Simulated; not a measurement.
This script for a charge-density difference against the sublattices of TcPt3, space group I4/mmm with the DFT code, driven from Python holds a mistake.

The script, `tcpt3_drho.py`:
```python
# -*- coding: utf-8 -*-
"""Density difference of TcPt3 against its sublattices."""

import dft as az
import numpy as np

XC = "lda"
SMEARING_WIDTH = 0.15
MAX_ITERATIONS = 60
CUTOFF = 550
KGRID = (8, 8, 8)

VECTORS = np.array([
    [-1.938788, 1.938788, 3.968287],
    [1.938788, -1.938788, 3.968287],
    [1.938788, 1.938788, -3.968287],
])
SITES = [
    ("Tc", (0.0, 0.0, 0.0)),
    ("Pt", (0.75, 0.25, 0.5)),
    ("Pt", (0.25, 0.75, 0.5)),
    ("Pt", (0.0, 0.0, 0.0)),
]


def make_crystal(cell):
    crystal = az.Crystal(lattice=az.Lattice.of(cell))
    for symbol, position in SITES:
        crystal = crystal.atom(symbol, position)
    return crystal


def main():
    # one cutoff and one grid for all runs, so that the fields can be subtracted
    def solve(crystal):
        return (
            crystal.calculation()
            .functional(XC)
            .occupations(az.OccupationsMethod.FERMI_DIRAC, width=SMEARING_WIDTH)
            .scf(max_iterations=MAX_ITERATIONS)
            .basis(CUTOFF, grid_basis="typed")
            .kpoints(*KGRID)
            .density()
            .run(threads=1)
        )


    whole = solve(make_crystal(VECTORS))
    difference = whole.density().channels[0].density_e_per_ang3.copy()
    binding = whole.report["free_energy_ev"]
    for element in ["Tc", "Pt"]:
        part = az.Crystal(lattice=az.Lattice.of(VECTORS))
        for symbol, position in SITES:
            if symbol == element:
                part = part.atom(symbol, position)
        alone = solve(part)
        difference -= alone.density().channels[0].density_e_per_ang3
        binding -= alone.report["free_energy_ev"]
        print(f"{element} sublattice: {alone.report['n_electrons']:g} electrons, {alone.report['n_iterations']} iterations")

    voxel = abs(np.linalg.det(VECTORS)) / difference.size
    print(f"energy of the crystal less its unpolarised sublattices: {binding / len(SITES):.4f} eV/atom")
    print(f"net charge of the difference {difference.sum() * voxel:.5f} e, charge rearranged {0.5 * np.abs(difference).sum() * voxel:.3f} e")
    print(f"extremes {difference.min():.4f} and {difference.max():.4f} e/A^3")
    for (symbol, position) in SITES:
        index = tuple(int(round(p * n)) % n for p, n in zip(position, difference.shape))
        print(f"  change of the pseudo-density at the grid point nearest {symbol}: {difference[index]:+.4f} e/A^3")


if __name__ == "__main__":
    main()
```

```console
$ python tcpt3_drho.py
Traceback (most recent call last):
  File "tcpt3_drho.py", line 71, in <module>
    main()
    ~~~~^^
  File "tcpt3_drho.py", line 48, in main
    whole = solve(make_crystal(VECTORS))
  File "tcpt3_drho.py", line 44, in solve
    .run(threads=1)
     ~~~^^^^^^^^^^^
  ...
dft.RefusalError: atoms 0 (Tc) and 3 (Pt) coincide: fractional positions [0.0, 0.0, 0.0] and [0.0, 0.0, 0.0] are 0.00e0 Å apart, within the symmetry tolerance 1e-5 (fractional) on every axis — remove the duplicate or separate the sites (indices count the expanded atom list at the failing check: the typed cell's during the `space_group:` round-trip, otherwise the final one with `supercell:` and `defects:` applied)
```
(Library frames cut from the traceback.)

Why does it end like this?

The fault: two atoms stand on one site, or all but. The correction:

```diff
--- before
+++ after
@@ -21,3 +21,3 @@
     ("Pt", (0.25, 0.75, 0.5)),
-    ("Pt", (0.0, 0.0, 0.0)),
+    ("Pt", (0.5, 0.5, 0.0)),
 ]
```

With that change:

`python tcpt3_drho.py` gives:
```text
Tc sublattice: 15 electrons, 9 iterations
Pt sublattice: 54 electrons, 7 iterations
energy of the crystal less its unpolarised sublattices: -2.5705 eV/atom
net charge of the difference -0.00000 e, charge rearranged 0.870 e
extremes -0.4264 and 0.2052 e/A^3
  change of the pseudo-density at the grid point nearest Tc: +0.0073 e/A^3
  change of the pseudo-density at the grid point nearest Pt: -0.0232 e/A^3
  change of the pseudo-density at the grid point nearest Pt: -0.0232 e/A^3
  change of the pseudo-density at the grid point nearest Pt: +0.0082 e/A^3
```

Notes:
- The run is spin-unpolarised.
- The mesh is modest for a metal, so energies can be off by several to tens of meV an atom and pressures by half a GPa or more; differences at equal mesh fare better.
- Spin-orbit coupling, which matters for elements this heavy, is left out.
- The fields are valence quantities on the plane-wave grid; their values near the nuclei depend on the potentials.
- The structure comes from a database of computed cells and needn't be a stable or known phase.
- Charge moved counts every rearrangement, bonding and polarisation too, and is no transfer between atoms; the bare sublattices are artificial references. Values near the nuclei depend on the potentials.
- Timing: 24 s on 1 thread of Intel(R) Xeon(R) Processor @ 2.70GHz (shared host), peak memory 0.53 GiB.
